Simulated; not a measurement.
# CH5BCl2S: a spread of methods and bases, part 2 of 2

Gaussian basis; the settings change from run to run. Earlier steps stand in the parts before.

### 6 PBE0/aug-cc-pVDZ

Options: charge +1, multiplicity 2, relativity set to scalar.

File in.yaml:

```yaml
crystal:
  periodic: [false, false, false]
  atoms:
    - {symbol: C, position_ang: [-1.267169, -0.415323, 0.262118]}
    - {symbol: B, position_ang: [-0.082995, 0.209097, -0.570468]}
    - {symbol: S, position_ang: [1.686090, -0.418662, 0.472939]}
    - {symbol: Cl, position_ang: [0.252622, -0.553280, -2.192425]}
    - {symbol: Cl, position_ang: [0.020811, 2.025848, -0.577974]}
    - {symbol: H, position_ang: [-1.206544, -1.504726, 0.323884]}
    - {symbol: H, position_ang: [-1.332702, -0.004638, 1.273419]}
    - {symbol: H, position_ang: [-2.205913, -0.170398, -0.244237]}
    - {symbol: H, position_ang: [1.672991, 0.454487, 1.497460]}
    - {symbol: H, position_ang: [2.545908, 0.326596, -0.241714]}
basis:
  gaussian: {orbitals: aug-cc-pVDZ}
total_charge: 1
magnetization: {spin_polarized: true, initial_magnetization: 1}
hamiltonian: {xc: {name: PBE0}, pseudopotentials: {relativity: scalar}}
output: {forces: true}
```

Started as:

```sh
$ dft run in.yaml --threads 4 --pin off --events-out ev --progress --plain --max-ram 10444MiB
```

What it wrote (excerpt; [...] marks lines left out):

```text
Functional definition: PBE0
  name "PBE0"
  cite "Adamo & Barone, J. Chem. Phys. 110, 6158 (1999) doi:10.1063/1.478522"
  cite "Perdew, Burke & Ernzerhof, Phys. Rev. Lett. 77, 3865 (1996) doi:10.1103/PhysRevLett.77.3865"
  parent pbe
[...]
1700 factors; integrals over basis functions are off by at most 1.0e-3 eV
[...]
mean field -37748.72882223 eV, -1387.2401972096 hartree, gradient 1.3e-5 eV, S^2 0.754998; 6 other end points of the search recorded, 0 dependent functions left out
[...]
reference -37748.72888270 eV, -1387.2401994318 hartree; 33, 32 occupied and 139, 140 virtual orbitals, 1700 factors
Total energy: -37748.72888270 eV, -1387.2401994318 hartree
Relativity: scalar
Atom 0 at    -1.267169    -0.415323     0.262118 Å, force    -1.064087    -0.610559     0.801040 eV/Å
Atom 1 at    -0.082995     0.209097    -0.570468 Å, force     1.097045     0.716491    -1.151270 eV/Å
Atom 2 at     1.686090    -0.418662     0.472939 Å, force    -0.470805    -0.477456    -0.159915 eV/Å
Atom 3 at     0.252622    -0.553280    -2.192425 Å, force    -0.210111     0.004997     0.436122 eV/Å
Atom 4 at     0.020811     2.025848    -0.577974 Å, force    -0.083660    -0.401560     0.224641 eV/Å
Atom 5 at    -1.206544    -1.504726     0.323884 Å, force     0.215039    -0.152147    -0.117257 eV/Å
Atom 6 at    -1.332702    -0.004638     1.273419 Å, force     0.189504     0.198625     0.093807 eV/Å
Atom 7 at    -2.205913    -0.170398    -0.244237 Å, force    -0.047591     0.159812    -0.261686 eV/Å
Atom 8 at     1.672991     0.454487     1.497460 Å, force    -0.049912     0.325191     0.383865 eV/Å
Atom 9 at     2.545908     0.326596    -0.241714 Å, force     0.424578     0.236607    -0.249346 eV/Å
Dipole moment:     0.424178    -0.178937     0.716177 e Å
```

Wall time 19 s (4 threads of Arm Neoverse V1, shared host); peak memory 0.78 GiB.

Largest force 1.744 eV/Å, ⟨S²⟩ 0.755.

### 7 r2SCAN/6-31G

This run has unrestricted orbitals, relativity set to none, high accuracy, the search for lower states set to light.

Changes to in.yaml since step 6:

```diff
@@ -14,6 +14,7 @@
 basis:
-  gaussian: {orbitals: aug-cc-pVDZ}
-total_charge: 1
-magnetization: {spin_polarized: true, initial_magnetization: 1}
-hamiltonian: {xc: {name: PBE0}, pseudopotentials: {relativity: scalar}}
+  gaussian: {orbitals: 6-31G}
+magnetization: {spin_polarized: true, initial_magnetization: 0}
+hamiltonian: {xc: {name: r2SCAN}, pseudopotentials: {relativity: none}}
+accuracy: high
+scf: {lower_state_search: light}
 output: {forces: true}
```

Launched as before.

What it wrote (excerpt; [...] marks lines left out):

```text
Functional definition: r2SCAN
  name "r2SCAN"
  cite "Furness, Kaplan, Ning, Perdew & Sun, J. Phys. Chem. Lett. 11, 8208 (2020) doi:10.1021/acs.jpclett.0c02405"
  cite "Furness, Kaplan, Ning, Perdew & Sun, J. Phys. Chem. Lett. 11, 9248 (2020) doi:10.1021/acs.jpclett.0c03077"
  parent r2scan
[...]
1675 factors; integrals over basis functions are off by at most 3.6e-9 eV
[...]
mean field -37670.62399946 eV, -1384.3698979140 hartree, gradient 9.1e-8 eV, S^2 0.000000; 0 other end points of the search recorded, 0 dependent functions left out
[...]
reference -37670.62400095 eV, -1384.3698979687 hartree; 33, 33 occupied and 34, 34 virtual orbitals, 1675 factors
Total energy: -37670.62400095 eV, -1384.3698979687 hartree
Atom 0 at    -1.267169    -0.415323     0.262118 Å, force     0.116517     0.086251    -0.094288 eV/Å
Atom 1 at    -0.082995     0.209097    -0.570468 Å, force    -0.759033    -0.695721     0.651123 eV/Å
Atom 2 at     1.686090    -0.418662     0.472939 Å, force     0.126565    -0.830891     0.278364 eV/Å
Atom 3 at     0.252622    -0.553280    -2.192425 Å, force     0.085284    -0.482249    -1.148598 eV/Å
Atom 4 at     0.020811     2.025848    -0.577974 Å, force     0.021511     1.262135     0.012190 eV/Å
Atom 5 at    -1.206544    -1.504726     0.323884 Å, force     0.030980    -0.133275    -0.000002 eV/Å
Atom 6 at    -1.332702    -0.004638     1.273419 Å, force    -0.017168     0.057546     0.152403 eV/Å
Atom 7 at    -2.205913    -0.170398    -0.244237 Å, force    -0.147112     0.038064    -0.068818 eV/Å
Atom 8 at     1.672991     0.454487     1.497460 Å, force    -0.077806     0.398014     0.762940 eV/Å
Atom 9 at     2.545908     0.326596    -0.241714 Å, force     0.620263     0.300127    -0.545312 eV/Å
Dipole moment:     0.558686    -0.111005     0.777972 e Å
```

Run time: 10 s. Hardware: 4 threads of Arm Neoverse V1, shared host; peak memory 0.49 GiB.

Largest force 1.262 eV/Å, dipole 4.63 D, ⟨S²⟩ 0.000.

### 8 LC-wPBE/x2c-TZVPPall

Options: charge +1, multiplicity 2.

Changes to in.yaml since step 7:

```diff
@@ -14,7 +14,5 @@
 basis:
-  gaussian: {orbitals: 6-31G}
-magnetization: {spin_polarized: true, initial_magnetization: 0}
-hamiltonian: {xc: {name: r2SCAN}, pseudopotentials: {relativity: none}}
-accuracy: high
-scf: {lower_state_search: light}
-output: {forces: true}
+  gaussian: {orbitals: x2c-TZVPPall}
+total_charge: 1
+magnetization: {spin_polarized: true, initial_magnetization: 1}
+hamiltonian: {xc: {name: LC-wPBE}}
```

Launched as before.

What it wrote (excerpt; [...] marks lines left out):

```text
Functional definition: LC-wPBE
  name "LC-wPBE"
  cite "Vydrov & Scuseria, J. Chem. Phys. 125, 234109 (2006) doi:10.1063/1.2409292"
  cite "Heyd & Scuseria, J. Chem. Phys. 120, 7274 (2004) doi:10.1063/1.1668634"
  cite "Ernzerhof & Perdew, J. Chem. Phys. 109, 3313 (1998) doi:10.1063/1.476928"
  cite "Perdew, Burke & Ernzerhof, Phys. Rev. Lett. 77, 3865 (1996) doi:10.1103/PhysRevLett.77.3865"
  parent pbe
[...]
1531 factors; their error is unknown
409 factors; integrals over basis functions are off by at most 2.7e-5 eV
[...]
mean field -37766.14790364 eV, -1387.8803366444 hartree, gradient 1.3e-5 eV, S^2 0.762745; 6 other end points of the search recorded, 0 dependent functions left out
reference -37766.14790365 eV, -1387.8803366446 hartree; 33, 32 occupied and 225, 226 virtual orbitals, 1531 factors
Total energy: -37766.14790365 eV, -1387.8803366446 hartree
Relativity: scalar
```

It took 27 s on 4 threads of Arm Neoverse V1, shared host; peak memory 1.1 GiB.

⟨S²⟩ 0.763.

### 9 r2SCAN50/6-31G

Set apart from the defaults: charge -1, multiplicity 2, D4 dispersion.

Changes to in.yaml since step 8:

```diff
@@ -14,5 +14,5 @@
 basis:
-  gaussian: {orbitals: x2c-TZVPPall}
-total_charge: 1
+  gaussian: {orbitals: 6-31G}
+total_charge: -1
 magnetization: {spin_polarized: true, initial_magnetization: 1}
-hamiltonian: {xc: {name: LC-wPBE}}
+hamiltonian: {xc: {name: r2SCAN50}, dispersion: d4}
```

The command is unchanged.

What it wrote (excerpt; [...] marks lines left out):

```text
Functional definition: r2SCAN50
  name "r2SCAN50"
  cite "Bursch, Neugebauer, Ehlert & Grimme, J. Chem. Phys. 156, 134105 (2022) doi:10.1063/5.0086040"
  cite "Furness, Kaplan, Ning, Perdew & Sun, J. Phys. Chem. Lett. 11, 8208 (2020) doi:10.1021/acs.jpclett.0c02405"
  cite "Furness, Kaplan, Ning, Perdew & Sun, J. Phys. Chem. Lett. 11, 9248 (2020) doi:10.1021/acs.jpclett.0c03077"
  parent r2scan
[...]
833 factors; integrals over basis functions are off by at most 2.6e-4 eV
[...]
mean field -37668.02441963 eV, -1384.2743651174 hartree, gradient 5.2e-6 eV, S^2 0.755820; 4 other end points of the search recorded, 0 dependent functions left out
reference -37668.02442481 eV, -1384.2743653078 hartree; 34, 33 occupied and 33, 34 virtual orbitals, 833 factors
Total energy: -37668.13446161 eV, -1384.2784090856 hartree
```

It took 8.5 s on 4 threads of Arm Neoverse V1, shared host; peak memory 0.49 GiB.

⟨S²⟩ 0.756.

### 10 PBEsol/6-31G

This run has atoms shaken by 0.03 Å.

File in.yaml:

```yaml
crystal:
  periodic: [false, false, false]
  atoms:
    - {symbol: C, position_ang: [-1.267215, -0.417314, 0.247969]}
    - {symbol: B, position_ang: [-0.040675, 0.222756, -0.543556]}
    - {symbol: S, position_ang: [1.695066, -0.420583, 0.497675]}
    - {symbol: Cl, position_ang: [0.255164, -0.537908, -2.164168]}
    - {symbol: Cl, position_ang: [0.062118, 2.037694, -0.600944]}
    - {symbol: H, position_ang: [-1.173635, -1.510584, 0.323699]}
    - {symbol: H, position_ang: [-1.363617, 0.043538, 1.279001]}
    - {symbol: H, position_ang: [-2.185282, -0.165433, -0.254326]}
    - {symbol: H, position_ang: [1.669839, 0.469429, 1.478679]}
    - {symbol: H, position_ang: [2.582596, 0.347859, -0.260875]}
basis:
  gaussian: {orbitals: 6-31G}
hamiltonian: {xc: {name: PBEsol}}
```

Same command.

What it wrote:

```text
Functional definition: PBEsol
  name "PBEsol"
  cite "Perdew et al., Phys. Rev. Lett. 100, 136406 (2008) doi:10.1103/PhysRevLett.100.136406"
  cite "Perdew, Burke & Ernzerhof, Phys. Rev. Lett. 77, 3865 (1996) doi:10.1103/PhysRevLett.77.3865"
  parent pbesol
  exchange = pbesol_x
  correlation = pbesol_c
833 factors; integrals over basis functions are off by at most 2.6e-4 eV
mean field evaluation 1: about -37587.7370 eV, gradient 4.7e1 eV
mean field evaluation 2: about -37581.1024 eV, gradient 6.4e1 eV
mean field evaluation 4: about -37593.2712 eV, gradient 3.9e0 eV
mean field evaluation 8: about -37593.2954 eV, gradient 4.3e-2 eV
mean field -37593.29543528 eV, -1381.5281255956 hartree, gradient 7.0e-5 eV, S^2 0.000000; 0 other end points of the search recorded, 0 dependent functions left out
reference -37593.29546381 eV, -1381.5281266440 hartree; 33, 33 occupied and 34, 34 virtual orbitals, 833 factors
Total energy: -37593.29546381 eV, -1381.5281266440 hartree
```

Run time: 0.7 s. Hardware: 4 threads of Arm Neoverse V1, shared host; peak memory 0.49 GiB.

### 11 The runs in one table

| level | charge | multiplicity | geometry | functions | energy (eV) | time |
| --- | --- | --- | --- | --- | --- | --- |
| PBE0-DH/def2-mTZVP | 0 | 3 | shaken | 119 | -37650.518 | 13 s |
| wPBEh/aug-pcseg-2 | 1 | 2 | relaxed | 357 | -37657.835 | 73 s |
| HSE06/def2-mTZVPP | 0 | 1 | shaken | 144 | -37663.143 | 2.8 s |
| RPA/def2-mTZVP | 0 | 1 | shaken, point charge | 119 | -37631.416 | 3 s |
| PBE0/aug-cc-pVDZ | 1 | 2 | relaxed | 172 | -37748.729 | 19 s |
| r2SCAN/6-31G | 0 | 1 | relaxed | 67 | -37670.624 | 10 s |
| LC-wPBE/x2c-TZVPPall | 1 | 2 | relaxed | 258 | -37766.148 | 27 s |
| r2SCAN50/6-31G | -1 | 2 | relaxed | 67 | -37668.134 | 8.5 s |
| PBEsol/6-31G | 0 | 1 | shaken | 67 | -37593.295 | 0.7 s |

### 12 Summary of results

This closing draws on all 2 parts.

| quantity | value |
| --- | --- |
| runs | 9 |
| quickest | PBEsol/6-31G, 0.7 s |
| slowest | wPBEh/aug-pcseg-2, 73 s |

What this shows: The runs differ in state or geometry as well as level, so their energies can't be set against each other. wPBEh/aug-pcseg-2 took 104 times as long as PBEsol/6-31G. The jobs differ in tasks and options as well as level. At the PBE0-D4/def2-TZVP geometry and in the same state, runs without warnings or point charges leave forces up to 1.26 eV/Å (r2SCAN/6-31G), against 4.9 eV/Å where the atoms were moved.
